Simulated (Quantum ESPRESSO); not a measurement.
AlAg under changes of volume

One of the cells (16.418 Å³/atom); the others are scaled copies at fixed shape and fractional positions:

```
CELL_PARAMETERS angstrom
2.92639 0.00000 0.00000
-1.46319 2.53433 0.00000
0.00000 0.00000 4.42760
ATOMIC_POSITIONS crystal
Ag 0.66667 0.33333 0.00000
Al 0.00000 0.00000 0.50000
```

The cell comes from a database or a generator and needn't be the stable form of this composition.

| Quantity | Value |
| --- | --- |
| Program | Quantum ESPRESSO 7.5 |
| Functional | LDA |
| Potentials or basis | GBRV 1.5 LDA |
| Cutoff | 762 eV |
| Density cutoff | 6095 eV |
| k mesh | 10 × 10 × 6 |
| Occupations | fermi-dirac, width 0.05 eV |
| Spin | no spin polarisation |

| volume (Å³/atom) | energy over the lowest point (meV/atom) | pressure (GPa) |
| --- | --- | --- |
| 15.433 | 1.60 | 1.7 |
| 15.762 | 0.00 | -0.8 |
| 16.090 | 3.38 | -3.1 |
| 16.418 | 11.11 | -5.1 |
| 16.747 | 22.70 | -6.8 |
| 17.075 | 37.70 | -8.3 |
| 17.404 | ? | ? |

What does the run at 17.404 Å³/atom give?

Energy over the lowest point 55.67 meV/atom; pressure -9.7 GPa.

Worked out: A Birch-Murnaghan fit of order 3 (a polynomial in V^(-2/3)) to the other rows has its minimum at 15.70 Å³/atom with B0 = V·E''(V) = 118 GPa and B' = 5.0 at fixed shape and positions, which overstates the stiffness. It gives 55.73 meV/atom at 17.404 Å³/atom, against the run's 55.67, and -dE/dV = -9.5 GPa, against -9.7.

Energies are extrapolated to zero smearing.

Timing: 7 timed runs behind this (LDA single point; inputs of 2 atoms) took 7.7 to 12 s of wall time each (median 11 s), on 2 MPI ranks of Intel Xeon 6975P-C (Granite Rapids). Launch command: `OMP_NUM_THREADS=1 mpirun -n 2 pw.x -nk 2 -in pw.in > pw.out`. The hosts were shared with other jobs, which can slow a run.
